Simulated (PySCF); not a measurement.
# One shape, several levels: RbNa (SMILES [Na][Rb])

Aim: a comparison of 6 runs (HF/STO-3G, HF/def2-SVP, B3LYP/STO-3G, B3LYP/def2-SVP, PBE0/3-21G, PBE0/def2-SVP) of RbNa. The job is set up through a Python script.

The calculation is run with PySCF 2.14.0.

**Experimental background.**

For ²³Na⁸⁷Rb in its X ¹Σ⁺ ground state, two-photon Raman (STIRAP) spectroscopy of ultracold molecules at 335.2 G gives binding energies of 149.20997 ± 0.00009 THz for v = 0, J = 0 and 146.03718 ± 0.00009 THz for v = 1, J = 0 [1]. Both are measured from separated Na and Rb atoms, each in F = 1, M_F = 1 at that field, and the wavelength meter sets the uncertainty [1]. Their difference puts the first vibrational interval at 3.17279 THz.

Microwave and Raman spectra of the same species give a v = 0 rotational constant of 2.0896628 ± 0.0000004 GHz [1]. The hyperfine fit yields nuclear quadrupole couplings (eqQ) of −3.048 ± 0.013 MHz for ⁸⁷Rb and −0.139 ± 0.040 MHz for ²³Na, and a scalar nuclear spin–spin coupling c₄ of 6.56 ± 0.23 kHz, with the very small constants c_Na, c_Rb and c₃ held at literature values [1]. A static calculation at the potential minimum should give a well depth larger than the v = 0 binding energy by the zero-point energy, roughly 1.6 THz, and a rotational constant slightly above the v = 0 value.

Sources

[1] "High-resolution Internal State Control of Ultracold $^{23}$Na$^{87}$Rb Molecules" (2018, arXiv:1801.00108)

This is context; the session makes no direct comparison.

## 1. The structure to begin with

The species is RbNa (2 atoms), meant as a singlet with charge 0. SMILES: `[Na][Rb]`. The shape comes from GFN2-xTB, which is rough for such elements, and wasn't checked as a minimum.

Bond lengths: Na1–Rb2 3.278 Å.

## 2. Energy and forces at HF/STO-3G (run 1)

run.py reads:

```python
from pyscf import gto

mol = gto.M(
    atom=[
    ('Na', (0.000000, 0.000000, 0.000000)),
    ('Rb', (0.000000, 0.000000, 3.278080)),
],
    verbose=4,
    spin=0,
    basis='sto-3g',
    max_memory=1860,
)

calc0 = mol.RHF()
calc0.conv_tol = 1e-10
calc0.kernel()
if not calc0.converged:
    calc0 = calc0.newton().run(calc0.mo_coeff, calc0.mo_occ)

energy = calc0.e_tot
print('Final energy', energy)
grad = calc0.nuc_grad_method().kernel()
dip = calc0.dip_moment()
pop, q = calc0.mulliken_pop()
```

On the command line:

```
OMP_NUM_THREADS=1 python run.py
```

The program printed:

```text
PySCF version 2.14.0

[INPUT] num. atoms = 2
[INPUT] num. electrons = 48
[INPUT] charge = 0
[INPUT] spin (= nelec alpha-beta = 2S) = 0
[INPUT] symmetry False subgroup None
[INPUT] Mole.unit = angstrom
[INPUT] Symbol           X                Y                Z      unit          X                Y                Z       unit  Magmom
[INPUT]  1 Na     0.000000000000   0.000000000000   0.000000000000 AA    0.000000000000   0.000000000000   0.000000000000 Bohr   0.0
[INPUT]  2 Rb     0.000000000000   0.000000000000   3.278080000000 AA    0.000000000000   0.000000000000   6.194673414414 Bohr   0.0

nuclear repulsion = 65.7016072958683
number of shells = 15
number of NR pGTOs = 93
number of NR cGTOs = 31
basis = sto-3g
ecp = {}

[... 33 lines left out ...]
converged SCF energy = -3067.32169723201
Final energy -3067.3216972320056
[... 8 lines left out ...]
Dipole moment(X, Y, Z, Debye):  0.00000,  0.00000, -6.19109
[... 34 lines left out ...]
charge of    1Rb =     -0.48269
```

Wall time 1.3 s (1 thread of Arm Neoverse V1, shared host); peak memory 0.12 GiB.

## 3. Energy and gradient at HF/def2-SVP (core potential) (run 2)

run.py reads:

```python
# NaRb
from pyscf import gto, scf

mol = gto.M(
    atom='''
Na     0.000000     0.000000     0.000000
Rb     0.000000     0.000000     6.194673
''',
    charge=0,
    max_memory=1860,
    unit='bohr',
    verbose=4,
    ecp={'Rb': 'def2-svp'},
    spin=0,
    basis='def2-svp',
)

myscf = scf.RHF(mol)
myscf.conv_tol = 1e-10
myscf.kernel()
if not myscf.converged:
    myscf = myscf.newton().run(myscf.mo_coeff, myscf.mo_occ)

e_final = myscf.e_tot
print('E = %.10f Eh' % e_final)
grad = myscf.nuc_grad_method().kernel()
myscf.analyze()
```

On the command line:

```
OMP_NUM_THREADS=1 python run.py
```

The program printed:

```text
PySCF version 2.14.0

[INPUT] num. atoms = 2
[INPUT] num. electrons = 20
[INPUT] charge = 0
[INPUT] spin (= nelec alpha-beta = 2S) = 0
[INPUT] symmetry False subgroup None
[INPUT] Mole.unit = bohr
[INPUT] Symbol           X                Y                Z      unit          X                Y                Z       unit  Magmom
[INPUT]  1 Na     0.000000000000   0.000000000000   0.000000000000 AA    0.000000000000   0.000000000000   0.000000000000 Bohr   0.0
[INPUT]  2 Rb     0.000000000000   0.000000000000   3.278079780701 AA    0.000000000000   0.000000000000   6.194673000000 Bohr   0.0

nuclear repulsion = 15.9814731140772
number of shells = 17
number of NR pGTOs = 68
number of NR cGTOs = 39
basis = def2-svp
ecp = {'Rb': 'def2-svp'}

[... 50 lines left out ...]
One-electron Energy =                 -299.361365019751247
[... 7 lines left out ...]
MO #3   energy= -1.57967507436534  occ= 2
[... 5 lines left out ...]
MO #9   energy= -0.811089490822165 occ= 2
[... 5 lines left out ...]
MO #15  energy= 0.0593134274787263 occ= 0
[... 5 lines left out ...]
MO #21  energy= 0.144925825821502  occ= 0
[... 5 lines left out ...]
MO #27  energy= 0.366550134393933  occ= 0
[... 5 lines left out ...]
MO #33  energy= 0.428782880051102  occ= 0
[... 5 lines left out ...]
MO #39  energy= 19.6161494702616   occ= 0
[... 44 lines left out ...]
Dipole moment(X, Y, Z, Debye): -0.00000, -0.00000,  3.76985
```

Wall time 1.3 s (1 thread of Arm Neoverse V1, shared host); peak memory 0.12 GiB.

Run 3 isn't shown in full; the table further down has it.

## 4. Energy and gradient at B3LYP/def2-SVP (core potential) (run 4)

job.py reads:

```python
from pyscf import gto, dft

mol = gto.Mole()
mol.atom = '''
Na     0.000000     0.000000     0.000000
Rb     0.000000     0.000000     3.278080
'''
mol.basis = 'def2-svp'
mol.spin = 0
mol.ecp = {'Rb': 'def2-svp'}
mol.max_memory = 1860
mol.charge = 0
mol.verbose = 4
mol.build()

myscf = dft.RKS(mol)
myscf.xc = 'b3lyp'
myscf.conv_tol = 1e-10
myscf.grids.level = 5
myscf.kernel()
if not myscf.converged:
    myscf = myscf.newton().run(myscf.mo_coeff, myscf.mo_occ)

e_tot = myscf.e_tot
print('E = %.10f Eh' % e_tot)
grad = myscf.nuc_grad_method().kernel()
dip = myscf.dip_moment()
pop, q = myscf.mulliken_pop()
```

On the command line:

```
OMP_NUM_THREADS=1 python job.py
```

The program printed:

```text
PySCF version 2.14.0

[INPUT] num. atoms = 2
[INPUT] num. electrons = 20
[INPUT] charge = 0
[INPUT] spin (= nelec alpha-beta = 2S) = 0
[INPUT] symmetry False subgroup None
[INPUT] Mole.unit = angstrom
[INPUT] Symbol           X                Y                Z      unit          X                Y                Z       unit  Magmom
[INPUT]  1 Na     0.000000000000   0.000000000000   0.000000000000 AA    0.000000000000   0.000000000000   0.000000000000 Bohr   0.0
[INPUT]  2 Rb     0.000000000000   0.000000000000   3.278080000000 AA    0.000000000000   0.000000000000   6.194673414414 Bohr   0.0

nuclear repulsion = 15.9814720449409
number of shells = 17
number of NR pGTOs = 68
number of NR cGTOs = 39
basis = def2-svp
ecp = {'Rb': 'def2-svp'}

[... 49 lines left out ...]
converged SCF energy = -186.348636528345
[... 10 lines left out ...]
Dipole moment(X, Y, Z, Debye): -0.00000,  0.00000,  2.56773
[... 42 lines left out ...]
charge of    1Rb =      0.11377
```

Wall time 3.3 s (1 thread of Arm Neoverse V1, shared host); peak memory 0.42 GiB.

Run 5 isn't shown in full; the table further down has it.

## 5. Energy and gradient at PBE0/def2-SVP (core potential) (run 6)

run.py reads:

```python
import pyscf.grad
from pyscf import gto, dft

mol = gto.M(
    atom=[
    ('Na', (0.000000, 0.000000, 0.000000)),
    ('Rb', (0.000000, 0.000000, 3.278080)),
],
    ecp={'Rb': 'def2-svp'},
    max_memory=1860,
    verbose=4,
    basis='def2-svp',
)

myscf = dft.RKS(mol, xc='pbe0')
myscf.conv_tol = 1e-10
myscf.grids.level = 5
myscf.kernel()
if not myscf.converged:
    myscf = myscf.newton().run(myscf.mo_coeff, myscf.mo_occ)

etot = myscf.e_tot
print('E(%s) = %.9f' % ('PBE0', etot))
grad = myscf.Gradients().kernel()
dip = myscf.dip_moment()
pop, q = myscf.mulliken_pop()
```

On the command line:

```
OMP_NUM_THREADS=1 python run.py
```

The program printed:

```text
PySCF version 2.14.0

[INPUT] num. atoms = 2
[INPUT] num. electrons = 20
[INPUT] charge = 0
[INPUT] spin (= nelec alpha-beta = 2S) = 0
[INPUT] symmetry False subgroup None
[INPUT] Mole.unit = angstrom
[INPUT] Symbol           X                Y                Z      unit          X                Y                Z       unit  Magmom
[INPUT]  1 Na     0.000000000000   0.000000000000   0.000000000000 AA    0.000000000000   0.000000000000   0.000000000000 Bohr   0.0
[INPUT]  2 Rb     0.000000000000   0.000000000000   3.278080000000 AA    0.000000000000   0.000000000000   6.194673414414 Bohr   0.0

nuclear repulsion = 15.9814720449409
number of shells = 17
number of NR pGTOs = 68
number of NR cGTOs = 39
basis = def2-svp
ecp = {'Rb': 'def2-svp'}

[... 50 lines left out ...]
converged SCF energy = -186.2151111653
[... 10 lines left out ...]
Dipole moment(X, Y, Z, Debye):  0.00000, -0.00000,  3.01218
[... 42 lines left out ...]
charge of    1Rb =      0.17622
```

Run time: 3.3 s. Hardware: 1 thread of Arm Neoverse V1, shared host; peak memory 0.42 GiB.

## 6. The series

| run | level | core potential | integration grid | energy (Eh) | dipole moment (D) | largest force (eV/Å) | wall time |
| --- | --- | --- | --- | --- | --- | --- | --- |
| 1 | HF/STO-3G | – | – | -3067.321697 | 6.19 | 2.016 | 1.3 s |
| 2 | HF/def2-SVP (core potential) | def2-svp | – | -185.586053 | 3.77 | 0.598 | 1.3 s |
| 3 | B3LYP/STO-3G | – | 5 | -3069.202451 | 4.83 | 1.554 | 3.6 s |
| 4 | B3LYP/def2-SVP (core potential) | def2-svp | 5 | -186.348637 | 2.57 | 0.385 | 3.3 s |
| 5 | PBE0/3-21G | – | 5 | -3087.335155 | 3.53 | 0.418 | 3.6 s |
| 6 | PBE0/def2-SVP (core potential) | def2-svp | 5 | -186.215111 | 3.01 | 0.440 | 3.3 s |

## 7. Results

| quantity | value |
| --- | --- |
| run 6: total energy | -186.21511 Eh |
| run 6: dipole moment | 3.01 D |
| run 6: HOMO energy | -3.23 eV |
| run 6: LUMO energy | -1.16 eV |
| run 6: HOMO–LUMO gap | 2.07 eV |
| run 6: largest force on an atom | 0.440 eV/Å |

What this shows: The dipole moment (its size) runs from 2.57 D (B3LYP/def2-SVP) to 6.19 D (HF/STO-3G). The two ends differ in method and basis and core potential. The two dipoles point in opposite directions. Over runs 2, 4, 5, 6 the HOMO–LUMO gap runs from 1.84 eV (B3LYP/def2-SVP) to 4.10 eV (HF/def2-SVP). Exact exchange widens orbital gaps. Totals of different functionals can't be ranked against each other. Some runs of one species differ in core potentials or relativity; totals across that change don't compare. In runs 1, 3 the basis is minimal, so the values are rough. In runs 1, 3, 5 relativity is left out where basis or elements ask for it. All runs together took 16 s, the longest 3.6 s.
